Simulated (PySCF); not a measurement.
# SF6: electronic excitations at several levels of theory

How much do the electronic excitations of SF6 (`F[S@OH5](F)(F)(F)(F)F`) depend on the level of theory, and what does each level cost?

Computed with PySCF 2.14.0, with density-fitted response routines of our own, on a single molecule in the gas phase. Atoms are numbered from 0 throughout.

**Experimental background.**

From NIST CCCBDB Release 22 (SRD 101), experimental polarizabilities, for the gas: polarisability 4.49 Å³.

The results are compared with them further down.

### Step 1. Starting geometry

7 atoms, charge 0, multiplicity 1; geometry from: GFN2-xTB.

Bonds of the start (Å): F0–S1 1.59, S1–F2 1.59, S1–F3 1.59, S1–F4 1.59, S1–F5 1.59, S1–F6 1.59.

### Step 2. Geometry optimisation at PBE0-D3(BJ)/def2-SVP

Job settings and geometry (Å):

```
{"job": {"xc": "PBE0", "basis": "def2-SVP", "d3": "d3bj", "grid": 1, "kind": "geom"}, "charge": 0, "multiplicity": 1}
F     -0.382042    -1.108974    -0.954322
S      0.001339     0.002129     0.116962
F      1.542895    -0.221009    -0.204582
F      0.075516    -1.113719     1.247950
F     -0.073379     1.117894    -1.013708
F      0.385874     1.113425     1.187849
F     -1.540209     0.224969     0.438214
```

Log:

```text
step   0  E = -995.83923918  max force = 0.007687
step   1  E = -995.83890789  max force = 0.009789
step   2  E = -995.83932488  max force = 0.007150
step   3  E = -995.83930062  max force = 0.007720
step   4  E = -995.83941832  max force = 0.006378
step   5  E = -995.83946752  max force = 0.004966
step   6  E = -995.83959098  max force = 0.003833
step   7  E = -995.83964214  max force = 0.003135
step   8  E = -995.83968545  max force = 0.002392
step   9  E = -995.83970521  max force = 0.001376
step  10  E = -995.83972209  max force = 0.000752
step  11  E = -995.83970654  max force = 0.001621
step  12  E = -995.83972828  max force = 0.000679
step  13  E = -995.83971796  max force = 0.001428
step  14  E = -995.83973215  max force = 0.000408
optimisation converged
```

Wall time 52 s (1 thread, shared host).

The steps of the relaxation: (the energy doesn't fall at every step)

| step | energy from step 0 (eV) | largest force component (eV/Å) |
| --- | --- | --- |
| 0 | 0.0000 | 0.3953 |
| 1 | 0.0090 | 0.5034 |
| 2 | -0.0023 | 0.3677 |
| 3 | -0.0017 | 0.3970 |
| 4 | -0.0049 | 0.3280 |
| 5 | -0.0062 | 0.2554 |
| 6 | -0.0096 | 0.1971 |
| 7 | -0.0110 | 0.1612 |
| 8 | -0.0121 | 0.1230 |
| 9 | -0.0127 | 0.0708 |
| 10 | -0.0131 | 0.0387 |
| 11 | -0.0127 | 0.0834 |
| 12 | -0.0133 | 0.0349 |
| 13 | -0.0130 | 0.0734 |
| 14 | -0.0134 | 0.0210 |

Close pairs (by a distance rule), those that changed most:

| bond | before (Å) | after (Å) | change (Å) |
| --- | --- | --- | --- |
| S1–F2 | 1.590 | 1.581 | -0.010 |
| S1–F5 | 1.590 | 1.581 | -0.010 |
| S1–F6 | 1.590 | 1.581 | -0.009 |
| S1–F3 | 1.591 | 1.581 | -0.009 |
| F0–S1 | 1.590 | 1.581 | -0.009 |
| S1–F4 | 1.590 | 1.581 | -0.009 |

The final coordinates are the input of the step that follows.

```csv
at the end point,value
point group (found at 0.08 Å tolerance),Oh
"rotational constants (GHz, main isotopes)","2.662, 2.661, 2.659"
dipole moment (D),0.00
```

### Step 3. TDDFT and polarisability: BHandHLYP/def2-SVPD

Job settings and geometry (Å):

```
{"job": {"kind": "uv", "xc": "BHandHLYP", "basis": "def2-SVPD", "ip": true}, "charge": 0, "multiplicity": 1}
F      0.748214     0.890050    -0.956311
S      0.000505     0.002158     0.116968
F     -1.053797    -0.430702    -0.978394
F     -0.909097     1.236188     0.503608
F      0.910186    -1.231828    -0.269796
F     -0.748201    -0.886390     1.189086
F      1.054048     0.434900     1.213282
```

Level: TDDFT BHandHLYP/def2-SVPD, vertical, gas phase, core orbitals frozen in the response.

Log:

```text
coarse grid: 8144 points
cycle   1  E = -995.9827629530  dE =  1.919e+00  |g| = 1.281e+00  |ddm| = 3.393e+00
cycle   2  E = -995.9163631976  dE =  6.640e-02  |g| = 1.508e+00  |ddm| = 2.687e+00
cycle   3  E = -996.2779408358  dE = -3.616e-01  |g| = 4.742e-02  |ddm| = 1.407e+00
cycle   4  E = -996.2783063025  dE = -3.655e-04  |g| = 2.097e-02  |ddm| = 6.870e-02
cycle   5  E = -996.2783838107  dE = -7.751e-05  |g| = 1.544e-03  |ddm| = 1.886e-02
cycle   6  E = -996.2783846747  dE = -8.639e-07  |g| = 1.583e-04  |ddm| = 3.948e-03
final grid: 81376 points
cycle   7  E = -996.3434678529  dE = -6.397e-06  |g| = 3.121e-03  |ddm| = 5.789e-02
cycle   8  E = -996.3434677875  dE =  6.546e-08  |g| = 3.322e-03  |ddm| = 6.383e-03
cycle   9  E = -996.3434694309  dE = -1.643e-06  |g| = 1.402e-04  |ddm| = 2.753e-03
cycle  10  E = -996.3434694347  dE = -3.825e-09  |g| = 6.398e-05  |ddm| = 2.516e-04
cycle  11  E = -996.3434694356  dE = -8.413e-10  |g| = 1.136e-05  |ddm| = 7.980e-05
converged SCF energy = -996.3434694356

Static polarisability (au): isotropic 29.081, principal 29.068 29.082 29.092

Singlet excitations
state   eV       nm        f      main configurations
  1   9.6088    129.0   0.00000   H->L 0.90
  2   9.6093    129.0   0.00000   H-1->L 0.90
  3   9.6098    129.0   0.00000   H-2->L 0.90
  4  10.6721    116.2   0.00000   H-6->L 0.88
  5  10.6757    116.1   0.00000   H-7->L 0.87
  6  10.6766    116.1   0.00001   H-8->L 0.87
  7  10.9825    112.9   0.09097   H-3->L 0.88
  8  10.9847    112.9   0.09123   H-4->L 0.89
  9  10.9872    112.8   0.09135   H-5->L 0.88
 10  12.8042     96.8   0.00000   H-9->L 0.92

Triplet excitations (Tamm-Dancoff, eV): 9.0005 9.0011 9.0016 9.9280
Vertical ionisation energy (delta-SCF) = 16.2429 eV
```

It took 39 s on 1 thread, shared host.

The orbitals next to the gap, with their largest atomic shares:

| orbital | eV | atoms |
| --- | --- | --- |
| HOMO−3 | -16.04 | F4 18 %, F3 18 %, F2 15 % |
| HOMO−2 | -14.96 | F2 25 %, F6 25 %, F5 24 % |
| HOMO−1 | -14.96 | F2 25 %, F6 25 %, F3 24 % |
| HOMO | -14.96 | F3 25 %, F4 25 %, F5 25 % |
| LUMO | -0.92 | S1 28 %, F6 12 %, F0 12 % |
| LUMO+1 | 1.45 | S1 45 %, F6 9 %, F0 9 % |
| LUMO+2 | 1.54 | S1 70 %, F2 7 %, F6 7 % |

With each of the 10 states as a Gaussian band of 0.4 eV half-width at 1/e, the curve within the window shown has maxima at 113 nm (ε 11,000) L/(mol cm). Beyond the last state computed it falls off for lack of states. The curve at chosen wavelengths:

nm, ε (L/mol/cm) and a bar:
```
      100          0 
      101          0 
      103         11 
      104         46 
      106        467 #
      107       1146 ###
      109       4283 ############
      110       6631 ##################
      112      10585 #############################
      113      11065 ##############################
      115       8549 #######################
      116       6394 #################
      118       2662 #######
      119       1496 ####
      121        368 #
      122        162 
      124         25 
      125          9 
      127          1 
      128          0 
      130          0 
      131          0 
      133          0 
      134          0 
      136          0 
      137          0
```

Ground-state properties from the same run:

```csv
property,computed,measured
dipole moment (D),0.00,–
polarisability (Å³),4.31,4.49
HOMO–LUMO gap (eV),14.04,–
−ε(HOMO) (eV),14.96,–
```

Measured: gas; NIST CCCBDB Release 22 (SRD 101), experimental polarizabilities.

### Step 4. TDDFT and polarisability: CAM-B3LYP/def2-SVPD

Same as in step 3 but for these lines:

```diff
@@ -1,2 +1,2 @@
-{"job": {"kind": "uv", "xc": "BHandHLYP", "basis": "def2-SVPD", "ip": true}, "charge": 0, "multiplicity": 1}
+{"job": {"kind": "uv", "xc": "CAM-B3LYP", "basis": "def2-SVPD", "ip": true}, "charge": 0, "multiplicity": 1}
 F      0.748214     0.890050    -0.956311
```

Method: TDDFT CAM-B3LYP/def2-SVPD, vertical, gas phase, core orbitals frozen in the response.

Log:

```text
coarse grid: 8144 points
cycle   1  E = -996.0461302114  dE =  1.946e+00  |g| = 1.343e+00  |ddm| = 3.370e+00
cycle   2  E = -995.8832580683  dE =  1.629e-01  |g| = 1.768e+00  |ddm| = 2.925e+00
cycle   3  E = -996.3708593647  dE = -4.876e-01  |g| = 4.956e-02  |ddm| = 1.605e+00
cycle   4  E = -996.3712079474  dE = -3.486e-04  |g| = 2.249e-02  |ddm| = 6.836e-02
cycle   5  E = -996.3712889431  dE = -8.100e-05  |g| = 1.204e-03  |ddm| = 1.916e-02
cycle   6  E = -996.3712895572  dE = -6.141e-07  |g| = 3.328e-04  |ddm| = 3.497e-03
final grid: 81376 points
cycle   7  E = -996.4725093518  dE = -9.824e-06  |g| = 4.209e-03  |ddm| = 5.214e-02
cycle   8  E = -996.4725085640  dE =  7.878e-07  |g| = 4.920e-03  |ddm| = 8.083e-03
cycle   9  E = -996.4725121034  dE = -3.539e-06  |g| = 2.189e-04  |ddm| = 3.905e-03
cycle  10  E = -996.4725121116  dE = -8.236e-09  |g| = 8.828e-05  |ddm| = 3.454e-04
cycle  11  E = -996.4725121131  dE = -1.424e-09  |g| = 2.924e-05  |ddm| = 1.075e-04
cycle  12  E = -996.4725121132  dE = -1.367e-10  |g| = 7.585e-06  |ddm| = 2.712e-05
converged SCF energy = -996.4725121132

Static polarisability (au): isotropic 30.569, principal 30.556 30.571 30.581

Singlet excitations
state   eV       nm        f      main configurations
  1   8.6480    143.4   0.00000   H->L 0.96
  2   8.6485    143.4   0.00000   H-1->L 0.96
  3   8.6487    143.4   0.00000   H-2->L 0.96
  4   9.7247    127.5   0.00000   H-3->L 0.95
  5   9.7281    127.4   0.00000   H-4->L 0.95
  6   9.7293    127.4   0.00000   H-5->L 0.94
  7  10.0948    122.8   0.07220   H-6->L 0.95
  8  10.0970    122.8   0.07239   H-7->L 0.95
  9  10.0995    122.8   0.07249   H-8->L 0.94
 10  12.0068    103.3   0.00000   H-9->L 0.93

Triplet excitations (Tamm-Dancoff, eV): 8.1396 8.1402 8.1405 9.1990
Vertical ionisation energy (delta-SCF) = 15.6223 eV
Vertical electron affinity (delta-SCF) = 0.0310 eV
```

It took 63 s on 1 thread, shared host.

In short: HOMO -14.24 eV, LUMO -1.07 eV; lowest singlet 8.65 eV.

### Step 5. Ultraviolet spectrum: wB97X-D/def2-SVPD

Same as in step 4 but for these lines:

```diff
@@ -1,2 +1,2 @@
-{"job": {"kind": "uv", "xc": "CAM-B3LYP", "basis": "def2-SVPD", "ip": true}, "charge": 0, "multiplicity": 1}
+{"job": {"kind": "uv", "xc": "wB97X-D", "basis": "def2-SVPD", "ip": true}, "charge": 0, "multiplicity": 1}
 F      0.748214     0.890050    -0.956311
```

Method: TDDFT wB97X-D/def2-SVPD, vertical, gas phase, core orbitals frozen in the response.

Log:

```text
coarse grid: 8144 points
cycle   1  E = -995.9626483394  dE =  1.952e+00  |g| = 1.373e+00  |ddm| = 3.431e+00
cycle   2  E = -995.8632714664  dE =  9.938e-02  |g| = 1.694e+00  |ddm| = 2.843e+00
cycle   3  E = -996.3089431920  dE = -4.457e-01  |g| = 5.129e-02  |ddm| = 1.517e+00
cycle   4  E = -996.3093219375  dE = -3.787e-04  |g| = 1.896e-02  |ddm| = 7.344e-02
cycle   5  E = -996.3093854509  dE = -6.351e-05  |g| = 1.966e-03  |ddm| = 1.966e-02
cycle   6  E = -996.3093868929  dE = -1.442e-06  |g| = 6.378e-04  |ddm| = 5.614e-03
final grid: 81376 points
cycle   7  E = -996.4133641653  dE = -8.788e-05  |g| = 1.474e-02  |ddm| = 1.015e-01
cycle   8  E = -996.4133605285  dE =  3.637e-06  |g| = 1.638e-02  |ddm| = 3.028e-02
cycle   9  E = -996.4133994862  dE = -3.896e-05  |g| = 7.697e-04  |ddm| = 1.315e-02
cycle  10  E = -996.4133995710  dE = -8.476e-08  |g| = 2.823e-04  |ddm| = 1.192e-03
cycle  11  E = -996.4133995864  dE = -1.536e-08  |g| = 4.549e-05  |ddm| = 4.199e-04
cycle  12  E = -996.4133995867  dE = -3.135e-10  |g| = 1.854e-05  |ddm| = 4.835e-05
converged SCF energy = -996.4133995867

Static polarisability (au): isotropic 30.437, principal 30.424 30.438 30.450

Singlet excitations
state   eV       nm        f      main configurations
  1   8.6952    142.6   0.00000   H->L 0.97
  2   8.6959    142.6   0.00000   H-1->L 0.96
  3   8.6961    142.6   0.00000   H-2->L 0.96
  4   9.7651    127.0   0.00000   H-3->L 0.96
  5   9.7688    126.9   0.00000   H-4->L 0.96
  6   9.7698    126.9   0.00000   H-5->L 0.95
  7  10.1172    122.5   0.06933   H-6->L 0.96
  8  10.1193    122.5   0.06949   H-7->L 0.95
  9  10.1219    122.5   0.06961   H-8->L 0.95
 10  12.0947    102.5   0.00000   H-9->L 0.93

Triplet excitations (Tamm-Dancoff, eV): 8.2136 8.2144 8.2146 9.2684
Vertical ionisation energy (delta-SCF) = 15.4640 eV
Vertical electron affinity (delta-SCF) = -0.2428 eV
```

It took 57 s on 1 thread, shared host.

This run: HOMO -14.65 eV, LUMO -0.24 eV; lowest singlet 8.70 eV.

### Step 6. TDDFT and polarisability: LC-wPBE/def2-SVPD

Same as in step 5 but for these lines:

```diff
@@ -1,2 +1,2 @@
-{"job": {"kind": "uv", "xc": "wB97X-D", "basis": "def2-SVPD", "ip": true}, "charge": 0, "multiplicity": 1}
+{"job": {"kind": "uv", "xc": "LC-wPBE", "basis": "def2-SVPD", "ip": true}, "charge": 0, "multiplicity": 1}
 F      0.748214     0.890050    -0.956311
```

With the program's defaults for keys left out, this is: TDDFT LC-wPBE/def2-SVPD, vertical, gas phase, core orbitals frozen in the response.

Log:

```text
coarse grid: 8144 points
cycle   1  E = -995.6769676288  dE =  2.016e+00  |g| = 1.376e+00  |ddm| = 3.342e+00
cycle   2  E = -995.6704114118  dE =  6.556e-03  |g| = 1.522e+00  |ddm| = 2.747e+00
cycle   3  E = -996.0240832188  dE = -3.537e-01  |g| = 6.334e-02  |ddm| = 1.392e+00
cycle   4  E = -996.0246250370  dE = -5.418e-04  |g| = 1.716e-02  |ddm| = 8.555e-02
cycle   5  E = -996.0247238145  dE = -9.878e-05  |g| = 1.992e-03  |ddm| = 2.092e-02
cycle   6  E = -996.0247256853  dE = -1.871e-06  |g| = 5.042e-04  |ddm| = 5.831e-03
final grid: 81376 points
cycle   7  E = -996.1756113207  dE = -6.013e-05  |g| = 1.359e-02  |ddm| = 9.353e-02
cycle   8  E = -996.1756126378  dE = -1.317e-06  |g| = 1.268e-02  |ddm| = 2.129e-02
cycle   9  E = -996.1756346259  dE = -2.199e-05  |g| = 9.575e-04  |ddm| = 1.081e-02
cycle  10  E = -996.1756347323  dE = -1.063e-07  |g| = 2.038e-04  |ddm| = 1.385e-03
cycle  11  E = -996.1756347106  dE =  2.169e-08  |g| = 3.429e-05  |ddm| = 2.389e-04
cycle  12  E = -996.1756347108  dE = -1.667e-10  |g| = 2.152e-05  |ddm| = 4.592e-05
converged SCF energy = -996.1756347108

Static polarisability (au): isotropic 30.528, principal 30.517 30.527 30.541

Singlet excitations
state   eV       nm        f      main configurations
  1   8.9580    138.4   0.00000   H->L 0.57, H-1->L 0.34
  2   8.9581    138.4   0.00000   H-1->L 0.58, H->L 0.32
  3   8.9584    138.4   0.00000   H-2->L 0.88
  4  10.0297    123.6   0.00000   H-3->L 0.90
  5  10.0323    123.6   0.00000   H-4->L 0.90
  6  10.0344    123.6   0.00000   H-5->L 0.90
  7  10.4288    118.9   0.07706   H-6->L 0.91
  8  10.4305    118.9   0.07725   H-7->L 0.90
  9  10.4335    118.8   0.07738   H-8->L 0.90
 10  12.3950    100.0   0.00000   H-11->L 0.79

Triplet excitations (Tamm-Dancoff, eV): 8.3898 8.3899 8.3902 9.4362
Vertical ionisation energy (delta-SCF) = 15.7332 eV
```

Wall time 55 s (1 thread, shared host).

This run: HOMO -15.45 eV, LUMO 0.36 eV; lowest singlet 8.96 eV.

### Step 7. Ultraviolet spectrum: PBE0/6-31G*

Same as in step 6 but for these lines:

```diff
@@ -1,2 +1,2 @@
-{"job": {"kind": "uv", "xc": "LC-wPBE", "basis": "def2-SVPD", "ip": true}, "charge": 0, "multiplicity": 1}
+{"job": {"kind": "uv", "xc": "PBE0", "basis": "6-31G*"}, "charge": 0, "multiplicity": 1}
 F      0.748214     0.890050    -0.956311
```

With the program's defaults for keys left out, this is: TDDFT PBE0/6-31G*, vertical, gas phase, core orbitals frozen in the response.

Log:

```text
coarse grid: 8144 points
cycle   1  E = -996.0889603103  dE =  1.883e+00  |g| = 1.312e+00  |ddm| = 2.991e+00
cycle   2  E = -995.7304498483  dE =  3.585e-01  |g| = 2.026e+00  |ddm| = 2.365e+00
cycle   3  E = -996.3942536430  dE = -6.638e-01  |g| = 1.554e-02  |ddm| = 1.448e+00
cycle   4  E = -996.3943040132  dE = -5.037e-05  |g| = 1.777e-03  |ddm| = 1.669e-02
cycle   5  E = -996.3943044113  dE = -3.981e-07  |g| = 1.195e-03  |ddm| = 2.504e-03
final grid: 81376 points
cycle   6  E = -996.4117980996  dE = -2.771e-05  |g| = 3.341e-03  |ddm| = 1.550e-02
cycle   7  E = -996.4117979871  dE =  1.126e-07  |g| = 3.509e-03  |ddm| = 4.690e-03
cycle   8  E = -996.4117999691  dE = -1.982e-06  |g| = 8.514e-04  |ddm| = 2.704e-03
cycle   9  E = -996.4118000804  dE = -1.112e-07  |g| = 6.781e-05  |ddm| = 5.322e-04
cycle  10  E = -996.4118000807  dE = -3.388e-10  |g| = 5.671e-05  |ddm| = 7.807e-05
cycle  11  E = -996.4118000812  dE = -5.234e-10  |g| = 2.772e-06  |ddm| = 3.833e-05
converged SCF energy = -996.4118000812

Static polarisability (au): isotropic 23.064, principal 23.050 23.064 23.078

Singlet excitations
state   eV       nm        f      main configurations
  1   8.5095    145.7   0.00000   H->L 0.99
  2   8.5100    145.7   0.00000   H-1->L 0.96
  3   8.5102    145.7   0.00000   H-2->L 0.96
  4   9.5808    129.4   0.00000   H-3->L 0.98
  5   9.5841    129.4   0.00000   H-4->L 0.98
  6   9.5857    129.3   0.00000   H-5->L 0.98
  7   9.9543    124.6   0.05421   H-6->L 0.98
  8   9.9564    124.5   0.05434   H-7->L 0.98
  9   9.9593    124.5   0.05442   H-8->L 0.98
 10  11.9432    103.8   0.00000   H-11->L 0.94

Triplet excitations (Tamm-Dancoff, eV): 7.9988 7.9992 7.9995 9.0540
```

Run time: 9.2 s. Hardware: 1 thread, shared host.

Key values: HOMO -12.03 eV, LUMO -1.41 eV; lowest singlet 8.51 eV.

### Step 8. Ultraviolet spectrum: PBE0/def2-SVP

Same as in step 7 but for these lines:

```diff
@@ -1,2 +1,2 @@
-{"job": {"kind": "uv", "xc": "PBE0", "basis": "6-31G*"}, "charge": 0, "multiplicity": 1}
+{"job": {"kind": "uv", "xc": "PBE0", "basis": "def2-SVP"}, "charge": 0, "multiplicity": 1}
 F      0.748214     0.890050    -0.956311
```

Level: TDDFT PBE0/def2-SVP, vertical, gas phase, core orbitals frozen in the response.

Log:

```text
coarse grid: 8144 points
cycle   1  E = -995.3949398222  dE =  1.881e+00  |g| = 1.376e+00  |ddm| = 3.243e+00
cycle   2  E = -995.0187225086  dE =  3.762e-01  |g| = 2.093e+00  |ddm| = 2.711e+00
cycle   3  E = -995.7273492279  dE = -7.086e-01  |g| = 1.077e-02  |ddm| = 1.621e+00
cycle   4  E = -995.7273806817  dE = -3.145e-05  |g| = 3.002e-03  |ddm| = 1.710e-02
cycle   5  E = -995.7273817492  dE = -1.067e-06  |g| = 9.920e-04  |ddm| = 1.860e-03
final grid: 81376 points
cycle   6  E = -995.8358592820  dE = -1.789e-05  |g| = 2.870e-03  |ddm| = 1.582e-02
cycle   7  E = -995.8358585386  dE =  7.433e-07  |g| = 3.513e-03  |ddm| = 4.671e-03
cycle   8  E = -995.8358605903  dE = -2.052e-06  |g| = 4.496e-04  |ddm| = 2.891e-03
cycle   9  E = -995.8358606192  dE = -2.890e-08  |g| = 1.071e-04  |ddm| = 3.224e-04
cycle  10  E = -995.8358606205  dE = -1.379e-09  |g| = 6.070e-05  |ddm| = 1.100e-04
cycle  11  E = -995.8358606211  dE = -5.771e-10  |g| = 1.788e-06  |ddm| = 3.974e-05
converged SCF energy = -995.8358606211

Static polarisability (au): isotropic 20.802, principal 20.786 20.802 20.819

Singlet excitations
state   eV       nm        f      main configurations
  1   8.6161    143.9   0.00000   H->L 0.99
  2   8.6165    143.9   0.00000   H-1->L 0.96
  3   8.6167    143.9   0.00000   H-2->L 0.96
  4   9.6709    128.2   0.00000   H-3->L 0.98
  5   9.6742    128.2   0.00000   H-4->L 0.98
  6   9.6757    128.1   0.00000   H-5->L 0.98
  7  10.0360    123.5   0.05446   H-6->L 0.98
  8  10.0381    123.5   0.05460   H-7->L 0.98
  9  10.0410    123.5   0.05468   H-8->L 0.98
 10  12.0737    102.7   0.00000   H-11->L 0.95

Triplet excitations (Tamm-Dancoff, eV): 8.1036 8.1039 8.1042 9.1358
```

Run time: 8.9 s. Hardware: 1 thread, shared host.

This run: HOMO -12.35 eV, LUMO -1.63 eV; lowest singlet 8.62 eV.

### Step 9. Side by side: electronic excitations

Excitations and ground-state properties, with basis size and wall time:

| run | lowest singlet (eV) | brightest (eV) | f | gap (eV) | α (Å³) | μ (D) | functions | time |
| --- | --- | --- | --- | --- | --- | --- | --- | --- |
| BHandHLYP/def2-SVPD | 9.61 | 10.99 | 0.091 | 14.04 | 4.31 | 0.00 | 165 | 39 s |
| CAM-B3LYP/def2-SVPD | 8.65 | 10.10 | 0.072 | 13.17 | 4.53 | 0.00 | 165 | 63 s |
| wB97X-D/def2-SVPD | 8.70 | 10.12 | 0.070 | 14.40 | 4.51 | 0.00 | 165 | 57 s |
| LC-wPBE/def2-SVPD | 8.96 | 10.43 | 0.077 | 15.82 | 4.52 | 0.00 | 165 | 55 s |
| PBE0/6-31G* | 8.51 | 9.96 | 0.054 | 10.62 | 3.42 | 0.00 | 102 | 9.2 s |
| PBE0/def2-SVP | 8.62 | 10.04 | 0.055 | 10.72 | 3.08 | 0.00 | 102 | 8.9 s |

Measured polarisability: 4.49 Å³ (gas; NIST CCCBDB Release 22 (SRD 101), experimental polarizabilities).

### Step 10. Results

| quantity | value |
| --- | --- |
| point group | Oh |
| rotational constants (main isotopes) | 2.66, 2.66, 2.66 GHz |
| lowest singlet (BHandHLYP/def2-SVPD) | 9.61 eV (129 nm), f = 0.000 |
| brightest single state of those computed | state 9, 10.99 eV, f = 0.091 |
| lowest triplet | 9.00 eV |
| vertical ionisation energy (ΔSCF) | 16.24 eV |
| range of the lowest singlet | 8.51 to 9.61 eV |

Single values in the summary come from the first run of each kind that ended normally (BHandHLYP/def2-SVPD), which need not be the best level. Over 14 steps the energy fell by 0.013 eV; of the close pairs, S1–F2 changed most, 1.590 to 1.581 Å. The first singlet state (HOMO→LUMO 0.90) lies at 9.61 eV and is dark; of the 10 states computed, the strongest absorption comes from states 7 to 9 together at 10.99 eV. The lowest triplet lies 0.61 eV below the lowest singlet (triplets in Tamm-Dancoff, singlets in full TDDFT). The orbital energy would give 14.96 eV for ionisation, ΔSCF gives 16.24 eV. The polarisability is 4 % below the measured 4.49 Å³. The lowest singlet runs from 8.51 eV (PBE0/6-31G*) to 9.61 eV (BHandHLYP/def2-SVPD), while the orbital gap spans 10.62 to 15.82 eV. The lowest state need not be the same one in every run. For the measured polarisability, wB97X-D/def2-SVPD misses least (0.02 Å³, 57 s) and PBE0/def2-SVP most (1.41 Å³, 8.9 s). One molecule ranks no method: errors cancel, and vibration and temperature are missing from all runs.
